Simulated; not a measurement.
# C2H10GaP: one molecule under many settings, part 2 of 2

Gaussian basis; the settings change from run to run.

### Step 6. revPBE0/cc-pVTZ

Set apart from the defaults: density fitting with def2-universal-jkfit, a point charge of -1.00 e beside it, D4 dispersion, relativity set to scalar.

in.yaml reads:

```yaml
crystal:
  periodic: [false, false, false]
  atoms:
    - {symbol: C, position_ang: [-1.033522, 1.129665, -1.319827]}
    - {symbol: Ga, position_ang: [-0.345348, 0.611721, 0.473934]}
    - {symbol: C, position_ang: [1.579598, 0.899034, 0.887767]}
    - {symbol: P, position_ang: [-0.302207, -1.953263, 0.155084]}
    - {symbol: H, position_ang: [-0.339776, 0.857185, -2.118894]}
    - {symbol: H, position_ang: [-1.158053, 2.216174, -1.353253]}
    - {symbol: H, position_ang: [-2.007183, 0.685090, -1.537298]}
    - {symbol: H, position_ang: [-1.372769, 0.543587, 1.682601]}
    - {symbol: H, position_ang: [1.743964, 1.959963, 1.098733]}
    - {symbol: H, position_ang: [1.905357, 0.339457, 1.767362]}
    - {symbol: H, position_ang: [2.223427, 0.631316, 0.046402]}
    - {symbol: H, position_ang: [0.109257, -2.768974, 1.230714]}
    - {symbol: H, position_ang: [0.492153, -2.554530, -0.846061]}
    - {symbol: H, position_ang: [-1.507799, -2.625623, -0.138464]}
basis:
  gaussian: {orbitals: cc-pVTZ, fitting: {mean_field: def2-universal-jkfit}, point_charges: [{charge: -1.00, position_ang: [5.385, 0.736, -0.196]}]}
hamiltonian: {xc: {name: revPBE0}, dispersion: d4, pseudopotentials: {relativity: scalar}}
output: {forces: true}
```

On the command line:

```
dft run in.yaml --threads 4 --pin off --events-out ev --progress --plain --max-ram 11315MiB
```

The program printed, shortened:

```text
Functional definition: revPBE0
  name "revPBE0"
  cite "Zhang & Yang, Phys. Rev. Lett. 80, 890 (1998) doi:10.1103/PhysRevLett.80.890"
  cite "Adamo & Barone, J. Chem. Phys. 110, 6158 (1999) doi:10.1063/1.478522"
  cite "Perdew, Burke & Ernzerhof, Phys. Rev. Lett. 77, 3865 (1996) doi:10.1103/PhysRevLett.77.3865"
[...]
724 factors; integrals over basis functions are off by at most 1.1e0 eV
[...]
mean field -64330.04211918 eV, -2364.0854434113 hartree, gradient 5.5e-5 eV, S^2 0.000000; 0 other end points of the search recorded, 0 dependent functions left out
[...]
reference -64330.04216971 eV, -2364.0854452682 hartree; 34, 34 occupied and 243, 243 virtual orbitals, 724 factors
Total energy: -64330.71706538 eV, -2364.1102472267 hartree
Relativity: scalar
Atom 0 at    -1.033522     1.129665    -1.319827 Å, force    -0.105644    -0.084766     0.073441 eV/Å
[...]
Atom 4 at    -0.339776     0.857185    -2.118894 Å, force     0.024817    -0.010148     0.052471 eV/Å
Atom 5 at    -1.158053     2.216174    -1.353253 Å, force    -0.017253     0.013952     0.021603 eV/Å
Atom 6 at    -2.007183     0.685090    -1.537298 Å, force    -0.050405     0.006186    -0.041634 eV/Å
Atom 7 at    -1.372769     0.543587     1.682601 Å, force    -0.175341    -0.040915     0.017245 eV/Å
Atom 8 at     1.743964     1.959963     1.098733 Å, force     0.016867    -0.023874     0.007765 eV/Å
Atom 9 at     1.905357     0.339457     1.767362 Å, force     0.023852     0.023185    -0.041085 eV/Å
Atom 10 at     2.223427     0.631316     0.046402 Å, force     0.111091     0.052116     0.131802 eV/Å
Atom 11 at     0.109257    -2.768974     1.230714 Å, force     0.000844    -0.018863     0.026005 eV/Å
Atom 12 at     0.492153    -2.554530    -0.846061 Å, force     0.010477    -0.011992    -0.006675 eV/Å
Atom 13 at    -1.507799    -2.625623    -0.138464 Å, force    -0.058238    -0.089619    -0.010075 eV/Å
Dipole moment:     0.463410    -0.612292    -0.171880 e Å
```

Run time: 3.9 s. Hardware: 4 threads of Arm Neoverse V1, shared host.

Largest force 0.690 eV/Å, dipole 3.78 D.

### Step 7. B97/def2-TZVP

This run has density fitting with cc-pVTZ-jkfit, high accuracy.

in.yaml, as its differences from that of step 6:

```diff
@@ -18,4 +18,4 @@
 basis:
-  gaussian: {orbitals: cc-pVTZ, fitting: {mean_field: def2-universal-jkfit}, point_charges: [{charge: -1.00, position_ang: [5.385, 0.736, -0.196]}]}
-hamiltonian: {xc: {name: revPBE0}, dispersion: d4, pseudopotentials: {relativity: scalar}}
-output: {forces: true}
+  gaussian: {orbitals: def2-TZVP, fitting: {mean_field: cc-pVTZ-jkfit}}
+hamiltonian: {xc: {name: B97}}
+accuracy: high
```

The command is unchanged.

The program printed, shortened:

```text
Functional definition: B97
  name "B97"
  cite "Becke, J. Chem. Phys. 107, 8554 (1997) doi:10.1063/1.475007"
[...]
      + integral(e_c_pw_opposite_spin*poly(b97_u_opposite, cos0, cos1, cos2))
786 factors; integrals over basis functions are off by at most 3.0e-1 eV
[...]
mean field -63900.53196958 eV, -2348.3012365458 hartree, gradient 1.6e-8 eV, S^2 0.000000; 0 other end points of the search recorded, 0 dependent functions left out
reference -63900.53197260 eV, -2348.3012366568 hartree; 34, 34 occupied and 173, 173 virtual orbitals, 786 factors
Total energy: -63900.53197260 eV, -2348.3012366568 hartree
```

It took 18 s on 4 threads of Arm Neoverse V1, shared host; peak memory 0.71 GiB.

### Step 8. PBE0/aug-pcseg-2

This run has D3(BJ) with three-body dispersion.

in.yaml, as its differences from that of step 7:

```diff
@@ -18,4 +18,4 @@
 basis:
-  gaussian: {orbitals: def2-TZVP, fitting: {mean_field: cc-pVTZ-jkfit}}
-hamiltonian: {xc: {name: B97}}
-accuracy: high
+  gaussian: {orbitals: aug-pcseg-2}
+hamiltonian: {xc: {name: PBE0}, dispersion: d3bjatm}
+output: {forces: true}
```

Same command.

The program printed, shortened:

```text
Functional definition: PBE0
  name "PBE0"
  cite "Adamo & Barone, J. Chem. Phys. 110, 6158 (1999) doi:10.1063/1.478522"
  cite "Perdew, Burke & Ernzerhof, Phys. Rev. Lett. 77, 3865 (1996) doi:10.1103/PhysRevLett.77.3865"
  parent pbe
[...]
1837 factors; their error is unknown
[...]
mean field -63892.87588943 eV, -2348.0198807899 hartree, gradient 3.2e-5 eV, S^2 0.000000; 0 other end points of the search recorded, 0 dependent functions left out
[...]
reference -63892.87595787 eV, -2348.0198833050 hartree; 34, 34 occupied and 397, 397 virtual orbitals, 1837 factors
Total energy: -63893.13339329 eV, -2348.0293438822 hartree
Atom 0 at    -1.033522     1.129665    -1.319827 Å, force    -0.007517     0.007038    -0.009956 eV/Å
Atom 1 at    -0.345348     0.611721     0.473934 Å, force    -0.012637     0.026733     0.017095 eV/Å
[...]
Atom 4 at    -0.339776     0.857185    -2.118894 Å, force    -0.016897     0.003933     0.025683 eV/Å
Atom 5 at    -1.158053     2.216174    -1.353253 Å, force     0.003989    -0.027911     0.003023 eV/Å
Atom 6 at    -2.007183     0.685090    -1.537298 Å, force     0.027560     0.008986     0.007124 eV/Å
Atom 7 at    -1.372769     0.543587     1.682601 Å, force     0.031339     0.002650    -0.036506 eV/Å
Atom 8 at     1.743964     1.959963     1.098733 Å, force    -0.006402    -0.026598    -0.005552 eV/Å
Atom 9 at     1.905357     0.339457     1.767362 Å, force    -0.010790     0.012299    -0.024654 eV/Å
Atom 10 at     2.223427     0.631316     0.046402 Å, force    -0.022184     0.004543     0.021868 eV/Å
Atom 11 at     0.109257    -2.768974     1.230714 Å, force     0.001647     0.001022     0.003913 eV/Å
Atom 12 at     0.492153    -2.554530    -0.846061 Å, force     0.002338     0.001536    -0.002592 eV/Å
Atom 13 at    -1.507799    -2.625623    -0.138464 Å, force    -0.003828     0.001441    -0.000741 eV/Å
Dipole moment:     0.064008    -0.682293    -0.146905 e Å
```

Wall time 16 s (4 threads of Arm Neoverse V1, shared host); peak memory 2.3 GiB.

Largest force 0.048 eV/Å, dipole 3.37 D.

### Step 9. wB97/def2-TZVPP

Options: atoms shaken by 0.03 Å, a point charge of 0.50 e beside it.

in.yaml reads:

```yaml
crystal:
  periodic: [false, false, false]
  atoms:
    - {symbol: C, position_ang: [-1.028706, 1.137529, -1.285083]}
    - {symbol: Ga, position_ang: [-0.327902, 0.607237, 0.525418]}
    - {symbol: C, position_ang: [1.608946, 0.891351, 0.864510]}
    - {symbol: P, position_ang: [-0.240232, -1.972622, 0.166402]}
    - {symbol: H, position_ang: [-0.336247, 0.864823, -2.129457]}
    - {symbol: H, position_ang: [-1.151478, 2.188361, -1.319880]}
    - {symbol: H, position_ang: [-1.980998, 0.686028, -1.519629]}
    - {symbol: H, position_ang: [-1.395522, 0.564457, 1.707969]}
    - {symbol: H, position_ang: [1.697210, 1.976151, 1.130174]}
    - {symbol: H, position_ang: [1.898171, 0.346887, 1.737366]}
    - {symbol: H, position_ang: [2.216691, 0.660957, -0.001182]}
    - {symbol: H, position_ang: [0.142744, -2.785035, 1.246184]}
    - {symbol: H, position_ang: [0.492502, -2.567441, -0.822974]}
    - {symbol: H, position_ang: [-1.480904, -2.591021, -0.109429]}
basis:
  gaussian: {orbitals: def2-TZVPP, point_charges: [{charge: 0.50, position_ang: [5.286, 0.433, 0.166]}]}
hamiltonian: {xc: {name: wB97}}
```

The command is unchanged.

The program printed, shortened:

```text
Functional definition: wB97
  name "wB97"
  cite "Chai & Head-Gordon, J. Chem. Phys. 128, 084106 (2008) doi:10.1063/1.2834918"
  cite "Becke, J. Chem. Phys. 107, 8554 (1997) doi:10.1063/1.475007"
[...]
  # The coefficients of nought are those of the uniform gas.
[...]
      + integral(e_c_pw_opposite_spin*poly(b97_u_opposite, 1, cos1, cos2, cos3, cos4))
1605 factors; their error is unknown
519 factors; integrals over basis functions are off by at most 2.4e-5 eV
[...]
mean field -63908.44910191 eV, -2348.5921857925 hartree, gradient 3.4e-5 eV, S^2 0.000000; 0 other end points of the search recorded, 0 dependent functions left out
reference -63908.44908855 eV, -2348.5921853017 hartree; 34, 34 occupied and 258, 258 virtual orbitals, 1605 factors
Total energy: -63908.44908855 eV, -2348.5921853017 hartree
```

Run time: 8 s. Hardware: 4 threads of Arm Neoverse V1, shared host; peak memory 0.7 GiB.

### Step 10. revPBE0/aug-pcseg-2

Options: charge -1, multiplicity 2, restricted open-shell orbitals, atoms shaken by 0.03 Å, high accuracy.

in.yaml reads:

```yaml
crystal:
  periodic: [false, false, false]
  atoms:
    - {symbol: C, position_ang: [-1.036633, 1.135321, -1.351566]}
    - {symbol: Ga, position_ang: [-0.393031, 0.580397, 0.482338]}
    - {symbol: C, position_ang: [1.602373, 0.840528, 0.868597]}
    - {symbol: P, position_ang: [-0.327728, -1.970425, 0.130941]}
    - {symbol: H, position_ang: [-0.283565, 0.855299, -2.057093]}
    - {symbol: H, position_ang: [-1.136182, 2.203028, -1.380322]}
    - {symbol: H, position_ang: [-2.005995, 0.736508, -1.582460]}
    - {symbol: H, position_ang: [-1.339964, 0.521257, 1.627832]}
    - {symbol: H, position_ang: [1.727902, 2.014801, 1.111368]}
    - {symbol: H, position_ang: [1.972904, 0.360989, 1.802674]}
    - {symbol: H, position_ang: [2.178189, 0.559846, 0.004241]}
    - {symbol: H, position_ang: [0.115748, -2.786532, 1.240462]}
    - {symbol: H, position_ang: [0.517313, -2.450251, -0.868986]}
    - {symbol: H, position_ang: [-1.478973, -2.659569, -0.109200]}
basis:
  gaussian: {orbitals: aug-pcseg-2}
total_charge: -1
magnetization: {spin_polarized: false, initial_magnetization: 1}
hamiltonian: {xc: {name: revPBE0}}
accuracy: high
```

Launched as before.

The program printed, shortened:

```text
Functional definition: revPBE0
  name "revPBE0"
  cite "Zhang & Yang, Phys. Rev. Lett. 80, 890 (1998) doi:10.1103/PhysRevLett.80.890"
  cite "Adamo & Barone, J. Chem. Phys. 110, 6158 (1999) doi:10.1063/1.478522"
  cite "Perdew, Burke & Ernzerhof, Phys. Rev. Lett. 77, 3865 (1996) doi:10.1103/PhysRevLett.77.3865"
[...]
6410 factors; integrals over basis functions are off by at most 4.5e-9 eV
[...]
mean field -63899.45004836 eV, -2348.2614766743 hartree, gradient 9.7e-8 eV, S^2 0.750000; 12 other end points of the search recorded, 0 dependent functions left out
reference -63899.45005331 eV, -2348.2614768563 hartree; 35, 34 occupied and 396, 397 virtual orbitals, 6410 factors
Total energy: -63899.45005331 eV, -2348.2614768563 hartree
```

Run time: 7.8 min. Hardware: 4 threads of Arm Neoverse V1, shared host; peak memory 8.1 GiB.

### Step 11. The runs in one table

```
              level  charge  multiplicity               geometry  functions  energy (eV)     time
        RPA/pcseg-2       0             1                relaxed        277   -63857.886     11 s
     HSE06/def2-SVP       0             1                 shaken        128   -63877.354    3.3 s
      revPBE0/6-31G       1             2                 scaled         80   -63875.788    3.6 s
   HSE06/def2-mTZVP       0             1                relaxed        126   -63890.769    3.7 s
    revPBE0/cc-pVTZ       0             1  relaxed, point charge        277   -64330.717    3.9 s
      B97/def2-TZVP       0             1                relaxed        207   -63900.532     18 s
   PBE0/aug-pcseg-2       0             1                relaxed        431   -63893.133     16 s
    wB97/def2-TZVPP       0             1   shaken, point charge        292   -63908.449      8 s
revPBE0/aug-pcseg-2      -1             2                 shaken        431   -63899.450  7.8 min
```

### Step 12. Outcome

What follows sums up all 2 parts.

| quantity | value |
| --- | --- |
| runs | 9 |
| quickest | HSE06/def2-SVP, 3.3 s |
| slowest | revPBE0/aug-pcseg-2, 7.8 min |
| spread of total energies, same state and geometry | 42.6 eV |
| dipole, same state and geometry | 3.37 to 3.51 D |

revPBE0/aug-pcseg-2 took 143 times as long as HSE06/def2-SVP. The jobs differ in tasks and options as well as level. The totals spread over 43 eV; they can't be compared across methods or bases. At the PBE0-D4/def2-TZVP geometry and in the same state, the sound runs without point charges leave forces up to 0.07 eV/Å (HSE06/def2-mTZVP).
